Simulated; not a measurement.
# CoGe (doublet): PBE, BLYP, r2SCAN, B97M-V, PBE0, B3LYP, wB97M-V over vertical spin and charge gaps, def2-QZVPP, part 2 of 3

Gaussian basis; def2-QZVPP, all electrons in the functionals. The steps go on from the part before.

## 13. r2SCAN, charge 1, triplet

Input file in.yaml:

```yaml
crystal:
  periodic: [false, false, false]
  atoms:
    - {symbol: Co, position_ang: [0.000000, 0.000000, 0.000000]}
    - {symbol: Ge, position_ang: [0.000000, 0.000000, 2.243000]}
basis:
  gaussian: {orbitals: "def2-QZVPP.json"}
total_charge: 1
magnetization: {spin_polarized: true, initial_magnetization: 2}
hamiltonian: {xc: {name: r2SCAN}}
```

Launch:

```sh
> dft run in.yaml --threads 2 --pin off --events-out ev --progress --plain --max-ram 15360MiB --backend cuda --devices 0, --max-vram 18GiB
```

What it wrote (excerpt; [...] marks lines left out):

```text
Functional definition: r2SCAN
  name "r2SCAN"
  cite "Furness, Kaplan, Ning, Perdew & Sun, J. Phys. Chem. Lett. 11, 8208 (2020) doi:10.1021/acs.jpclett.0c02405"
  cite "Furness, Kaplan, Ning, Perdew & Sun, J. Phys. Chem. Lett. 11, 9248 (2020) doi:10.1021/acs.jpclett.0c03077"
  parent r2scan
[...]
1037 factors; their error is unknown
[...]
mean field -94138.34050708 eV, -3459.5202043760 hartree, gradient 8.8e-6 eV, S^2 2.159285; 7 other end points of the search recorded, 0 dependent functions left out
reference -94138.34052381 eV, -3459.5202049908 hartree; 30, 28 occupied and 159, 161 virtual orbitals, 1037 factors
Total energy: -94138.34052381 eV, -3459.5202049908 hartree
```

Wall time 4.7 s (1 × H100 (card shared with other runs) with 2 threads of AMD EPYC 7R13, shared host); peak host memory 0.87 GiB.

From the report: ⟨S²⟩ of the determinant 2.159 (pure triplet: 2.00).

From charge 0, doublet: +7.141 eV.

## 14. B97M-V, charge 0, doublet

Input file in.yaml:

```yaml
crystal:
  periodic: [false, false, false]
  atoms:
    - {symbol: Co, position_ang: [0.000000, 0.000000, 0.000000]}
    - {symbol: Ge, position_ang: [0.000000, 0.000000, 2.243000]}
basis:
  gaussian: {orbitals: "def2-QZVPP.json"}
magnetization: {spin_polarized: true, initial_magnetization: 1}
hamiltonian: {xc: {name: B97M-V}}
```

The command is unchanged.

What it wrote (excerpt; [...] marks lines left out):

```text
Functional definition: B97M-V
  name "B97M-V"
  cite "Mardirossian & Head-Gordon, J. Chem. Phys. 142, 074111 (2015) doi:10.1063/1.4907719"
  cite "Becke, J. Chem. Phys. 107, 8554 (1997) doi:10.1063/1.475007"
  cite "Vydrov & Van Voorhis, J. Chem. Phys. 133, 244103 (2010) doi:10.1063/1.3521275"
  # Of w^i u^j: cxij and so on, Table III.
[...]
  gx(w, u) = cx00 + cx01*u + cx02*u^2 + (cx10 + cx11*u)*w
[...]
  gos(w, u) = cos00 + cos01*u + cos03*u^3 + cos10*w + cos32*w^3*u^2
[...]
      + integral(e_c_pw_mod_opposite_spin*gos(b97_w_opposite, b97_u_opposite)) + vv10(b, c)
1037 factors; their error is unknown
[...]
mean field -94127.14722147 eV, -3459.1088587171 hartree, gradient 6.5e-6 eV, S^2 1.810752; 17 other end points of the search recorded, 0 dependent functions left out
reference -94127.14727329 eV, -3459.1088606214 hartree; 30, 29 occupied and 159, 160 virtual orbitals, 1037 factors
Total energy: -94127.14727329 eV, -3459.1088606214 hartree
```

Run time: 24 s. Hardware: 1 × H100 (card shared with other runs) with 2 threads of AMD EPYC 7R13, shared host; peak host memory 0.96 GiB.

From the report: ⟨S²⟩ of the determinant 1.811 (pure doublet: 0.75). The determinant is far from a pure spin state, so its energy mixes those of several spin states (harmless only where they are near-degenerate, as at dissociation).

## 15. B97M-V, charge 0, quartet

Edit in.yaml of step 14 so:

```diff
@@ -7,3 +7,3 @@
   gaussian: {orbitals: "def2-QZVPP.json"}
-magnetization: {spin_polarized: true, initial_magnetization: 1}
+magnetization: {spin_polarized: true, initial_magnetization: 3}
 hamiltonian: {xc: {name: B97M-V}}
```

Same command.

What it wrote (excerpt; [...] marks lines left out):

```text
Functional definition: B97M-V
  name "B97M-V"
  cite "Mardirossian & Head-Gordon, J. Chem. Phys. 142, 074111 (2015) doi:10.1063/1.4907719"
  cite "Becke, J. Chem. Phys. 107, 8554 (1997) doi:10.1063/1.475007"
  cite "Vydrov & Van Voorhis, J. Chem. Phys. 133, 244103 (2010) doi:10.1063/1.3521275"
  # Of w^i u^j: cxij and so on, Table III.
[...]
  gx(w, u) = cx00 + cx01*u + cx02*u^2 + (cx10 + cx11*u)*w
[...]
  gos(w, u) = cos00 + cos01*u + cos03*u^3 + cos10*w + cos32*w^3*u^2
[...]
      + integral(e_c_pw_mod_opposite_spin*gos(b97_w_opposite, b97_u_opposite)) + vv10(b, c)
1037 factors; their error is unknown
[...]
mean field -94126.82163209 eV, -3459.0968935279 hartree, gradient 4.3e-6 eV, S^2 3.890618; 10 other end points of the search recorded, 0 dependent functions left out
reference -94126.82168628 eV, -3459.0968955196 hartree; 31, 28 occupied and 158, 161 virtual orbitals, 1037 factors
Total energy: -94126.82168628 eV, -3459.0968955196 hartree
```

Run time: 9.5 s. Hardware: 1 × H100 (card shared with other runs) with 2 threads of AMD EPYC 7R13, shared host; peak host memory 0.95 GiB.

From the report: ⟨S²⟩ of the determinant 3.891 (pure quartet: 3.75).

From charge 0, doublet: +0.326 eV.

## 16. B97M-V, charge 1, singlet

Edit in.yaml of step 15 so:

```diff
@@ -7,3 +7,4 @@
   gaussian: {orbitals: "def2-QZVPP.json"}
-magnetization: {spin_polarized: true, initial_magnetization: 3}
+total_charge: 1
+magnetization: {spin_polarized: true, initial_magnetization: 0}
 hamiltonian: {xc: {name: B97M-V}}
```

The command is unchanged.

What it wrote (excerpt; [...] marks lines left out):

```text
Functional definition: B97M-V
  name "B97M-V"
  cite "Mardirossian & Head-Gordon, J. Chem. Phys. 142, 074111 (2015) doi:10.1063/1.4907719"
  cite "Becke, J. Chem. Phys. 107, 8554 (1997) doi:10.1063/1.475007"
  cite "Vydrov & Van Voorhis, J. Chem. Phys. 133, 244103 (2010) doi:10.1063/1.3521275"
  # Of w^i u^j: cxij and so on, Table III.
[...]
  gx(w, u) = cx00 + cx01*u + cx02*u^2 + (cx10 + cx11*u)*w
[...]
  gos(w, u) = cos00 + cos01*u + cos03*u^3 + cos10*w + cos32*w^3*u^2
[...]
      + integral(e_c_pw_mod_opposite_spin*gos(b97_w_opposite, b97_u_opposite)) + vv10(b, c)
1037 factors; their error is unknown
[...]
mean field -94119.46454248 eV, -3458.8265254718 hartree, gradient 1.9e-5 eV, S^2 1.703558; 20 other end points of the search recorded, 0 dependent functions left out
reference -94119.46460331 eV, -3458.8265277071 hartree; 29, 29 occupied and 160, 160 virtual orbitals, 1037 factors
Total energy: -94119.46460331 eV, -3458.8265277071 hartree
```

It took 53 s on 1 × H100 (card shared with other runs) with 2 threads of AMD EPYC 7R13, shared host; peak host memory 0.96 GiB.

From the report: ⟨S²⟩ of the determinant 1.704 (pure singlet: 0.00). The determinant is far from a pure spin state, so its energy mixes those of several spin states (harmless only where they are near-degenerate, as at dissociation).

From charge 0, doublet: +7.683 eV.

## 17. B97M-V, charge 1, triplet

Edit in.yaml of step 16 so:

```diff
@@ -8,3 +8,3 @@
 total_charge: 1
-magnetization: {spin_polarized: true, initial_magnetization: 0}
+magnetization: {spin_polarized: true, initial_magnetization: 2}
 hamiltonian: {xc: {name: B97M-V}}
```

Same command.

What it wrote (excerpt; [...] marks lines left out):

```text
Functional definition: B97M-V
  name "B97M-V"
  cite "Mardirossian & Head-Gordon, J. Chem. Phys. 142, 074111 (2015) doi:10.1063/1.4907719"
  cite "Becke, J. Chem. Phys. 107, 8554 (1997) doi:10.1063/1.475007"
  cite "Vydrov & Van Voorhis, J. Chem. Phys. 133, 244103 (2010) doi:10.1063/1.3521275"
  # Of w^i u^j: cxij and so on, Table III.
[...]
  gx(w, u) = cx00 + cx01*u + cx02*u^2 + (cx10 + cx11*u)*w
[...]
  gos(w, u) = cos00 + cos01*u + cos03*u^3 + cos10*w + cos32*w^3*u^2
[...]
      + integral(e_c_pw_mod_opposite_spin*gos(b97_w_opposite, b97_u_opposite)) + vv10(b, c)
1037 factors; their error is unknown
[...]
mean field -94120.15023178 eV, -3458.8517240888 hartree, gradient 1.5e-5 eV, S^2 2.163136; 5 other end points of the search recorded, 0 dependent functions left out
reference -94120.15028891 eV, -3458.8517261884 hartree; 30, 28 occupied and 159, 161 virtual orbitals, 1037 factors
Total energy: -94120.15028891 eV, -3458.8517261884 hartree
```

It took 7.5 s on 1 × H100 (card shared with other runs) with 2 threads of AMD EPYC 7R13, shared host; peak host memory 0.94 GiB.

From the report: ⟨S²⟩ of the determinant 2.163 (pure triplet: 2.00).

From charge 0, doublet: +6.997 eV.

## 18. PBE0, charge 0, doublet

Input file in.yaml:

```yaml
crystal:
  periodic: [false, false, false]
  atoms:
    - {symbol: Co, position_ang: [0.000000, 0.000000, 0.000000]}
    - {symbol: Ge, position_ang: [0.000000, 0.000000, 2.243000]}
basis:
  gaussian: {orbitals: "def2-QZVPP.json"}
magnetization: {spin_polarized: true, initial_magnetization: 1}
hamiltonian: {xc: {name: PBE0}}
output: {orbitals: {seedname: orbitals}}
```

Launched as before.

What it wrote (excerpt; [...] marks lines left out):

```text
Functional definition: PBE0
  name "PBE0"
  cite "Adamo & Barone, J. Chem. Phys. 110, 6158 (1999) doi:10.1063/1.478522"
  cite "Perdew, Burke & Ernzerhof, Phys. Rev. Lett. 77, 3865 (1996) doi:10.1103/PhysRevLett.77.3865"
  parent pbe
[...]
1203 factors; their error is unknown
[...]
mean field -94132.42210338 eV, -3459.3027070519 hartree, gradient 3.4e-6 eV, S^2 1.930421; 18 other end points of the search recorded, 0 dependent functions left out
reference -94132.42212990 eV, -3459.3027080266 hartree; 30, 29 occupied and 159, 160 virtual orbitals, 1203 factors
Total energy: -94132.42212990 eV, -3459.3027080266 hartree
```

Run time: 15 s. Hardware: 1 × H100 (card shared with other runs) with 2 threads of AMD EPYC 7R13, shared host; peak host memory 0.86 GiB.

From the report: ⟨S²⟩ of the determinant 1.930 (pure doublet: 0.75). The determinant is far from a pure spin state, so its energy mixes those of several spin states (harmless only where they are near-degenerate, as at dissociation).

## 19. PBE0, charge 0, quartet

Edit in.yaml of step 18 so:

```diff
@@ -7,3 +7,3 @@
   gaussian: {orbitals: "def2-QZVPP.json"}
-magnetization: {spin_polarized: true, initial_magnetization: 1}
+magnetization: {spin_polarized: true, initial_magnetization: 3}
 hamiltonian: {xc: {name: PBE0}}
```

Same command.

What it wrote (excerpt; [...] marks lines left out):

```text
Functional definition: PBE0
  name "PBE0"
  cite "Adamo & Barone, J. Chem. Phys. 110, 6158 (1999) doi:10.1063/1.478522"
  cite "Perdew, Burke & Ernzerhof, Phys. Rev. Lett. 77, 3865 (1996) doi:10.1103/PhysRevLett.77.3865"
  parent pbe
[...]
1203 factors; their error is unknown
[...]
mean field -94132.14722817 eV, -3459.2926055743 hartree, gradient 4.2e-6 eV, S^2 3.873513; 3 other end points of the search recorded, 0 dependent functions left out
reference -94132.14725616 eV, -3459.2926066028 hartree; 31, 28 occupied and 158, 161 virtual orbitals, 1203 factors
Total energy: -94132.14725616 eV, -3459.2926066028 hartree
```

Wall time 6 s (1 × H100 (card shared with other runs) with 2 threads of AMD EPYC 7R13, shared host); peak host memory 0.85 GiB.

From the report: ⟨S²⟩ of the determinant 3.874 (pure quartet: 3.75).

From charge 0, doublet: +0.275 eV.

## 20. PBE0, charge 1, singlet

Edit in.yaml of step 19 so:

```diff
@@ -7,3 +7,4 @@
   gaussian: {orbitals: "def2-QZVPP.json"}
-magnetization: {spin_polarized: true, initial_magnetization: 3}
+total_charge: 1
+magnetization: {spin_polarized: true, initial_magnetization: 0}
 hamiltonian: {xc: {name: PBE0}}
```

Same command.

What it wrote (excerpt; [...] marks lines left out):

```text
Functional definition: PBE0
  name "PBE0"
  cite "Adamo & Barone, J. Chem. Phys. 110, 6158 (1999) doi:10.1063/1.478522"
  cite "Perdew, Burke & Ernzerhof, Phys. Rev. Lett. 77, 3865 (1996) doi:10.1103/PhysRevLett.77.3865"
  parent pbe
[...]
1203 factors; their error is unknown
[...]
mean field -94124.62602644 eV, -3459.0162065086 hartree, gradient 3.6e-6 eV, S^2 1.013110; 4 other end points of the search recorded, 0 dependent functions left out
reference -94124.62605494 eV, -3459.0162075560 hartree; 29, 29 occupied and 160, 160 virtual orbitals, 1203 factors
Total energy: -94124.62605494 eV, -3459.0162075560 hartree
```

Run time: 16 s. Hardware: 1 × H100 (card shared with other runs) with 2 threads of AMD EPYC 7R13, shared host; peak host memory 0.86 GiB.

From the report: ⟨S²⟩ of the determinant 1.013 (pure singlet: 0.00). The determinant is far from a pure spin state, so its energy mixes those of several spin states (harmless only where they are near-degenerate, as at dissociation).

From charge 0, doublet: +7.796 eV.

## 21. PBE0, charge 1, triplet

Edit in.yaml of step 20 so:

```diff
@@ -8,3 +8,3 @@
 total_charge: 1
-magnetization: {spin_polarized: true, initial_magnetization: 0}
+magnetization: {spin_polarized: true, initial_magnetization: 2}
 hamiltonian: {xc: {name: PBE0}}
```

The command is unchanged.

What it wrote (excerpt; [...] marks lines left out):

```text
Functional definition: PBE0
  name "PBE0"
  cite "Adamo & Barone, J. Chem. Phys. 110, 6158 (1999) doi:10.1063/1.478522"
  cite "Perdew, Burke & Ernzerhof, Phys. Rev. Lett. 77, 3865 (1996) doi:10.1103/PhysRevLett.77.3865"
  parent pbe
[...]
1203 factors; their error is unknown
[...]
mean field -94125.41376543 eV, -3459.0451553826 hartree, gradient 4.8e-6 eV, S^2 2.120400; 2 other end points of the search recorded, 0 dependent functions left out
reference -94125.41379489 eV, -3459.0451564651 hartree; 30, 28 occupied and 159, 161 virtual orbitals, 1203 factors
Total energy: -94125.41379489 eV, -3459.0451564651 hartree
```

It took 3.2 s on 1 × H100 (card shared with other runs) with 2 threads of AMD EPYC 7R13, shared host; peak host memory 0.86 GiB.

From the report: ⟨S²⟩ of the determinant 2.120 (pure triplet: 2.00).

From charge 0, doublet: +7.008 eV.

## 22. B3LYP, charge 0, doublet

Input file in.yaml:

```yaml
crystal:
  periodic: [false, false, false]
  atoms:
    - {symbol: Co, position_ang: [0.000000, 0.000000, 0.000000]}
    - {symbol: Ge, position_ang: [0.000000, 0.000000, 2.243000]}
basis:
  gaussian: {orbitals: "def2-QZVPP.json"}
magnetization: {spin_polarized: true, initial_magnetization: 1}
hamiltonian: {xc: {name: B3LYP}}
```

Launched as before.

What it wrote (excerpt; [...] marks lines left out):

```text
Functional definition: B3LYP
  name "B3LYP"
  cite "Stephens, Devlin, Chabalowski & Frisch, J. Phys. Chem. 98, 11623 (1994) doi:10.1021/j100096a001"
  cite "Becke, Phys. Rev. A 38, 3098 (1988) doi:10.1103/PhysRevA.38.3098"
  cite "Lee, Yang & Parr, Phys. Rev. B 37, 785 (1988) doi:10.1103/PhysRevB.37.785"
  cite "Vosko, Wilk & Nusair, Can. J. Phys. 58, 1200 (1980) doi:10.1139/p80-159"
[...]
1176 factors; their error is unknown
[...]
mean field -94148.49270599 eV, -3459.8932908046 hartree, gradient 1.9e-5 eV, S^2 1.731478; 14 other end points of the search recorded, 0 dependent functions left out
reference -94148.49288540 eV, -3459.8932973981 hartree; 30, 29 occupied and 159, 160 virtual orbitals, 1176 factors
Total energy: -94148.49288540 eV, -3459.8932973981 hartree
```

Run time: 11 s. Hardware: 1 × H100 (card shared with other runs) with 2 threads of AMD EPYC 7R13, shared host; peak host memory 0.86 GiB.

From the report: ⟨S²⟩ of the determinant 1.731 (pure doublet: 0.75). The determinant is far from a pure spin state, so its energy mixes those of several spin states (harmless only where they are near-degenerate, as at dissociation).

(Part 2 of 3 ends here.)
